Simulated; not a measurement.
**AsH₄NO: one molecule under many settings**

How do the results and run time of AsH₄NO respond when the settings are drawn wide?

Computed with an electronic-structure code, Gaussian basis. Level: the settings change from run to run.

**1. The molecule**

An earlier PBE0-D4 in a triple-zeta def2 set relaxation fixed the geometry.

SMILES `N[AsH]O`, 7 atoms, charge 0, spin multiplicity 1.

Atoms are counted from 1 here; the program's logs count them from 0.

Bond lengths: N1–As2 1.827 Å, N1–H4 1.010 Å, N1–H5 1.011 Å, As2–O3 1.810 Å, As2–H6 1.523 Å, O3–H7 0.961 Å. Angles: As2–N1–H4 113.6°, As2–N1–H5 115.8°, H4–N1–H5 110.1°, N1–As2–O3 103.9°, N1–As2–H6 93.2°, O3–As2–H6 91.7°, As2–O3–H7 108.9°.

**2. revPBE/cc-pVTZ-DK**

Set apart from the defaults: multiplicity 3, atoms shaken by 0.15 Å, a grid of angular degree 47, D4 dispersion.

in.yaml

```yaml
crystal:
  periodic: [false, false, false]
  atoms:
    - {symbol: N, position_ang: [-0.928090, 1.039030, -0.255654]}
    - {symbol: As, position_ang: [-0.345611, -0.611819, 0.615210]}
    - {symbol: O, position_ang: [1.420907, -0.834975, 0.169262]}
    - {symbol: H, position_ang: [-1.166934, 0.676254, -1.489552]}
    - {symbol: H, position_ang: [-0.191182, 1.466983, -0.582565]}
    - {symbol: H, position_ang: [-0.106065, 0.320785, 1.835897]}
    - {symbol: H, position_ang: [1.377382, -1.499652, -0.114249]}
basis:
  gaussian: {orbitals: cc-pVTZ-DK, final_grid: {core_spheres: 20, valence_spheres: 16, degree: 47}}
magnetization: {spin_polarized: true, initial_magnetization: 2}
hamiltonian: {xc: {name: revPBE}, dispersion: d4}
output: {forces: true}
```

Command:

```
> dft run in.yaml --threads 2 --pin off --events-out ev --progress --plain --max-ram 4352MiB
```

Log:

```text
Functional definition: revPBE
  name "revPBE"
  cite "Zhang & Yang, Phys. Rev. Lett. 80, 890 (1998) doi:10.1103/PhysRevLett.80.890"
  cite "Perdew, Burke & Ernzerhof, Phys. Rev. Lett. 77, 3865 (1996) doi:10.1103/PhysRevLett.77.3865"
  parameter kappa = 1.245
  parameter beta = 0.06672455060314922
  exchange = pbe_x(kappa = kappa, mu = beta*pi^2/3)
  correlation = pbe_c(beta = beta)
959 factors; their error is unknown
mean field evaluation 1: about -65091.7331 eV, gradient 7.3e1 eV
mean field evaluation 2: about -64947.1925 eV, gradient 1.6e2 eV
mean field evaluation 4: about -65104.0286 eV, gradient 3.2e1 eV
mean field evaluation 8: about -65111.6769 eV, gradient 8.7e-1 eV
mean field evaluation 16: about -65111.6582 eV, gradient 2.8e-2 eV
mean field evaluation 32: about -65111.6582 eV, gradient 1.1e-5 eV
mean field evaluation 64: about -65111.2166 eV, gradient 4.1e0 eV
mean field -65111.65819364 eV, -2392.8093043493 hartree, gradient 1.1e-5 eV, S^2 2.004545; 8 other end points of the search recorded, 0 dependent functions left out
the calculation of the forces begins
reference -65111.65824000 eV, -2392.8093060527 hartree; 27, 25 occupied and 132, 134 virtual orbitals, 959 factors
Total energy: -65112.00657464 eV, -2392.8221071150 hartree
Relativity: scalar
Atom 0 at    -0.928090     1.039030    -0.255654 Å, force    -6.740212    -3.320578    -1.678627 eV/Å
Atom 1 at    -0.345611    -0.611819     0.615210 Å, force     0.001778     0.034708     0.010242 eV/Å
Atom 2 at     1.420907    -0.834975     0.169262 Å, force     1.755232    27.645403    13.349210 eV/Å
Atom 3 at    -1.166934     0.676254    -1.489552 Å, force    -0.531270     0.711019     2.762356 eV/Å
Atom 4 at    -0.191182     1.466983    -0.582565 Å, force     6.270166     3.134938    -1.665863 eV/Å
Atom 5 at    -0.106065     0.320785     1.835897 Å, force     0.243600     0.085485     0.200069 eV/Å
Atom 6 at     1.377382    -1.499652    -0.114249 Å, force    -0.999293   -28.290975   -12.977388 eV/Å
Dipole moment:    -0.026388    -0.154767    -0.044991 e Å
```

Run time: 14 s. Hardware: 2 threads of Arm Neoverse V1, shared host; peak memory 0.31 GiB.

Largest force 31.141 eV/Å, dipole 0.78 D, ⟨S²⟩ 2.005.

**3. wB97M-V/def2-TZVPP**

Set apart from the defaults: density fitting with def2-universal-jkfit.

in.yaml

```yaml
crystal:
  periodic: [false, false, false]
  atoms:
    - {symbol: N, position_ang: [-0.886214, 0.769921, -0.484805]}
    - {symbol: As, position_ang: [-0.401007, -0.609164, 0.611166]}
    - {symbol: O, position_ang: [1.352883, -0.861210, 0.240332]}
    - {symbol: H, position_ang: [-1.163803, 0.473118, -1.409158]}
    - {symbol: H, position_ang: [-0.227974, 1.534704, -0.547687]}
    - {symbol: H, position_ang: [-0.067794, 0.318542, 1.772147]}
    - {symbol: H, position_ang: [1.455109, -1.693809, -0.227695]}
basis:
  gaussian: {orbitals: def2-TZVPP, fitting: {mean_field: def2-universal-jkfit}}
hamiltonian: {xc: {name: wB97M-V}}
```

Launched as before.

Log:

```text
Functional definition: wB97M-V
  name "wB97M-V"
  cite "Mardirossian & Head-Gordon, J. Chem. Phys. 144, 214110 (2016) doi:10.1063/1.4952647"
  cite "Becke, J. Chem. Phys. 107, 8554 (1997) doi:10.1063/1.475007"
  cite "Vydrov & Van Voorhis, J. Chem. Phys. 133, 244103 (2010) doi:10.1063/1.3521275"
  # Of w^i u^j: cxij and so on, Table III.
  parameter omega = 0.3/bohr
  parameter cx = 0.15
  parameter cx01 = 1.007
  parameter cx10 = 0.259
  parameter css00 = 0.443
  parameter css04 = -1.437
  parameter css10 = -4.535
  parameter css20 = -3.390
  parameter css43 = 4.278
  parameter cos00 = 1.000
  parameter cos10 = 1.358
  parameter cos20 = 2.924
  parameter cos21 = -8.812
  parameter cos60 = -1.390
  parameter cos61 = 9.142
  parameter b = 6.0
  parameter c = 0.01
  gx(w, u) = 1 - cx + cx01*u + cx10*w
  gss(w, u) = css00 + css04*u^4 + css10*w + css20*w^2 + css43*w^4*u^3
  gos(w, u) = cos00 + cos10*w + (cos20 + cos21*u)*w^2 + (cos60 + cos61*u)*w^6
  exchange = spin_sum(e_x_unif_sr(omega)*gx(b97_w, b97_u_x)) + cx*exact_x_sr(omega) + exact_x_lr(omega)
  correlation = spin_sum(e_c_pw_mod_same_spin*gss(b97_w, b97_u_same))
      + integral(e_c_pw_mod_opposite_spin*gos(b97_w_opposite, b97_u_opposite)) + vv10(b, c)
492 factors; integrals over basis functions are off by at most 1.1e0 eV
492 factors; integrals over basis functions are off by at most 8.9e-7 eV
mean field evaluation 1: about -64434.0585 eV, gradient 6.3e1 eV
mean field evaluation 2: about -64432.1933 eV, gradient 7.2e1 eV
mean field evaluation 4: about -64440.8025 eV, gradient 3.0e0 eV
mean field evaluation 8: about -64440.8241 eV, gradient 5.0e-2 eV
mean field -64440.82410219 eV, -2368.1566061961 hartree, gradient 6.3e-5 eV, S^2 0.000000; 0 other end points of the search recorded, 0 dependent functions left out
reference -64440.82413935 eV, -2368.1566075617 hartree; 26, 26 occupied and 140, 140 virtual orbitals, 492 factors
Total energy: -64440.82413935 eV, -2368.1566075617 hartree
```

Wall time 6.5 s (2 threads of Arm Neoverse V1, shared host); peak memory 0.37 GiB.

**4. wB97M-V/6-31G**

This run has a point charge of -1.00 e beside it.

Changes to in.yaml since step 3:

```diff
@@ -11,3 +11,4 @@
 basis:
-  gaussian: {orbitals: def2-TZVPP, fitting: {mean_field: def2-universal-jkfit}}
+  gaussian: {orbitals: 6-31G, point_charges: [{charge: -1.00, position_ang: [6.044, 0.632, 0.169]}]}
 hamiltonian: {xc: {name: wB97M-V}}
+output: {forces: true}
```

The command is unchanged.

Log:

```text
Functional definition: wB97M-V
  name "wB97M-V"
  cite "Mardirossian & Head-Gordon, J. Chem. Phys. 144, 214110 (2016) doi:10.1063/1.4952647"
  cite "Becke, J. Chem. Phys. 107, 8554 (1997) doi:10.1063/1.475007"
  cite "Vydrov & Van Voorhis, J. Chem. Phys. 133, 244103 (2010) doi:10.1063/1.3521275"
  # Of w^i u^j: cxij and so on, Table III.
  parameter omega = 0.3/bohr
  parameter cx = 0.15
  parameter cx01 = 1.007
  parameter cx10 = 0.259
  parameter css00 = 0.443
  parameter css04 = -1.437
  parameter css10 = -4.535
  parameter css20 = -3.390
  parameter css43 = 4.278
  parameter cos00 = 1.000
  parameter cos10 = 1.358
  parameter cos20 = 2.924
  parameter cos21 = -8.812
  parameter cos60 = -1.390
  parameter cos61 = 9.142
  parameter b = 6.0
  parameter c = 0.01
  gx(w, u) = 1 - cx + cx01*u + cx10*w
  gss(w, u) = css00 + css04*u^4 + css10*w + css20*w^2 + css43*w^4*u^3
  gos(w, u) = cos00 + cos10*w + (cos20 + cos21*u)*w^2 + (cos60 + cos61*u)*w^6
  exchange = spin_sum(e_x_unif_sr(omega)*gx(b97_w, b97_u_x)) + cx*exact_x_sr(omega) + exact_x_lr(omega)
  correlation = spin_sum(e_c_pw_mod_same_spin*gss(b97_w, b97_u_same))
      + integral(e_c_pw_mod_opposite_spin*gos(b97_w_opposite, b97_u_opposite)) + vv10(b, c)
587 factors; integrals over basis functions are off by at most 2.9e-4 eV
188 factors; integrals over basis functions are off by at most 4.0e-6 eV
mean field evaluation 1: about -64422.0550 eV, gradient 5.3e1 eV
mean field evaluation 2: about -64421.5688 eV, gradient 5.7e1 eV
mean field evaluation 4: about -64427.3760 eV, gradient 2.6e0 eV
mean field evaluation 8: about -64427.4475 eV, gradient 1.2e-1 eV
mean field evaluation 16: about -64427.4476 eV, gradient 1.5e-5 eV
mean field -64427.44757912 eV, -2367.6650280403 hartree, gradient 1.5e-5 eV, S^2 0.000000; 0 other end points of the search recorded, 0 dependent functions left out
the calculation of the forces begins
reference -64427.44761025 eV, -2367.6650291841 hartree; 26, 26 occupied and 29, 29 virtual orbitals, 587 factors
Total energy: -64427.44761025 eV, -2367.6650291841 hartree
Atom 0 at    -0.886214     0.769921    -0.484805 Å, force     0.327515    -0.009595    -0.520066 eV/Å
Atom 1 at    -0.401007    -0.609164     0.611166 Å, force    -0.692809    -0.012067     0.891197 eV/Å
Atom 2 at     1.352883    -0.861210     0.240332 Å, force     0.134458     0.217600     0.125595 eV/Å
Atom 3 at    -1.163803     0.473118    -1.409158 Å, force    -0.354690     0.070211    -0.178087 eV/Å
Atom 4 at    -0.227974     1.534704    -0.547687 Å, force    -0.022726     0.388659     0.130015 eV/Å
Atom 5 at    -0.067794     0.318542     1.772147 Å, force    -0.106106    -0.034725     0.027786 eV/Å
Atom 6 at     1.455109    -1.693809    -0.227695 Å, force     0.643873    -0.628447    -0.451108 eV/Å
Dipole moment:     0.055278    -0.169552    -0.318080 e Å
```

Wall time 5 s (2 threads of Arm Neoverse V1, shared host).

Largest force 1.129 eV/Å, dipole 1.75 D.

**5. PBE0-DH/pcseg-2**

Set apart from the defaults: a grid of angular degree 47.

Changes to in.yaml since step 4:

```diff
@@ -11,4 +11,3 @@
 basis:
-  gaussian: {orbitals: 6-31G, point_charges: [{charge: -1.00, position_ang: [6.044, 0.632, 0.169]}]}
-hamiltonian: {xc: {name: wB97M-V}}
-output: {forces: true}
+  gaussian: {orbitals: pcseg-2, final_grid: {core_spheres: 20, valence_spheres: 16, degree: 47}}
+hamiltonian: {xc: {name: PBE0-DH}}
```

Same command.

Log:

```text
Functional definition: PBE0-DH
  name "PBE0-DH"
  cite "Brémond & Adamo, J. Chem. Phys. 135, 024106 (2011) doi:10.1063/1.3604569"
  cite "Perdew, Burke & Ernzerhof, Phys. Rev. Lett. 77, 3865 (1996) doi:10.1103/PhysRevLett.77.3865"
  parameter a = 1/2
  parameter c = 1/8
  exchange = (1 - a)*pbe_x + a*exact_x
  correlation = (1 - c)*pbe_c + c*(mp2_os + mp2_ss)
968 factors; integrals over basis functions are off by at most 1.0e-3 eV
mean field evaluation 1: about -64422.4200 eV, gradient 6.2e1 eV
mean field evaluation 2: about -64422.5047 eV, gradient 6.2e1 eV
mean field evaluation 4: about -64429.2464 eV, gradient 5.1e0 eV
mean field evaluation 8: about -64429.3074 eV, gradient 5.2e-1 eV
mean field evaluation 16: about -64429.3080 eV, gradient 9.7e-5 eV
mean field -64429.30804899 eV, -2367.7333990468 hartree, gradient 5.3e-6 eV, S^2 0.000000; 0 other end points of the search recorded, 0 dependent functions left out
11 core orbitals not correlated: weight in the atoms' cores, before any rotation towards them, 1.000 or more for the frozen orbitals, at most 0.000 for the correlated occupied ones
reference -64429.30806884 eV, -2367.7333997763 hartree; 15, 15 occupied and 133, 133 virtual orbitals, 968 factors
second order -22.40907494 eV of doubles, -0.00000000 eV of singles
Total energy: -64432.10920321 eV, -2367.8363395656 hartree
```

It took 6.5 s on 2 threads of Arm Neoverse V1, shared host; peak memory 0.29 GiB.

**6. B2GP-PLYP/aug-pcseg-2**

This run has charge +1, multiplicity 2.

Changes to in.yaml since step 5:

```diff
@@ -11,3 +11,6 @@
 basis:
-  gaussian: {orbitals: pcseg-2, final_grid: {core_spheres: 20, valence_spheres: 16, degree: 47}}
-hamiltonian: {xc: {name: PBE0-DH}}
+  gaussian: {orbitals: aug-pcseg-2}
+total_charge: 1
+magnetization: {spin_polarized: true, initial_magnetization: 1}
+hamiltonian: {xc: {name: B2GP-PLYP}}
+output: {forces: true}
```

Same command.

Log:

```text
Functional definition: B2GP-PLYP
  name "B2GP-PLYP"
  cite "Karton, Tarnopolsky, Lamère, Schatz & Martin, J. Phys. Chem. A 112, 12868 (2008) doi:10.1021/jp801805p"
  cite "Becke, Phys. Rev. A 38, 3098 (1988) doi:10.1103/PhysRevA.38.3098"
  cite "Lee, Yang & Parr, Phys. Rev. B 37, 785 (1988) doi:10.1103/PhysRevB.37.785"
  parameter a = 0.65
  parameter c = 0.36
  exchange = (1 - a)*b88_x + a*exact_x
  correlation = (1 - c)*lyp_c + c*(mp2_os + mp2_ss)
1481 factors; integrals over basis functions are off by at most 9.6e-4 eV
mean field evaluation 1: about -64396.5307 eV, gradient 6.4e1 eV
mean field evaluation 2: about -64396.6054 eV, gradient 6.4e1 eV
mean field evaluation 4: about -64410.6326 eV, gradient 1.2e1 eV
mean field evaluation 8: about -64411.4270 eV, gradient 9.9e-1 eV
mean field evaluation 16: about -64411.4802 eV, gradient 5.3e-2 eV
mean field evaluation 32: about -64411.4806 eV, gradient 1.4e-4 eV
mean field evaluation 64: about -64411.4310 eV, gradient 7.1e-4 eV
mean field -64411.48057148 eV, -2367.0782513321 hartree, gradient 5.9e-6 eV, S^2 0.766597; 4 other end points of the search recorded, 0 dependent functions left out
11 core orbitals not correlated: weight in the atoms' cores, before any rotation towards them, 1.000 or more for the frozen orbitals, at most 0.000 for the correlated occupied ones
reference -64411.48068676 eV, -2367.0782555689 hartree; 15, 14 occupied and 217, 218 virtual orbitals, 1481 factors
second order -20.57817001 eV of doubles, -0.00000000 eV of singles
the calculation of the forces begins
Total energy: -64418.88882797 eV, -2367.3504997366 hartree
Atom 0 at    -0.886214     0.769921    -0.484805 Å, force    -1.004191    -1.676528    -0.002221 eV/Å
Atom 1 at    -0.401007    -0.609164     0.611166 Å, force     2.907241     3.374581    -0.795066 eV/Å
Atom 2 at     1.352883    -0.861210     0.240332 Å, force    -2.301788    -0.764109     0.668634 eV/Å
Atom 3 at    -1.163803     0.473118    -1.409158 Å, force    -0.219505     0.178481    -0.127632 eV/Å
Atom 4 at    -0.227974     1.534704    -0.547687 Å, force     0.456550    -0.109614     0.270591 eV/Å
Atom 5 at    -0.067794     0.318542     1.772147 Å, force    -0.581984    -0.744049     0.474345 eV/Å
Atom 6 at     1.455109    -1.693809    -0.227695 Å, force     0.743678    -0.258761    -0.488652 eV/Å
Dipole moment:    -0.138524    -0.188251    -0.186548 e Å
```

It took 1.8 min on 2 threads of Arm Neoverse V1, shared host; peak memory 1.3 GiB.

Largest force 4.525 eV/Å, ⟨S²⟩ 0.767.

(Continued in part 2 of 2.)
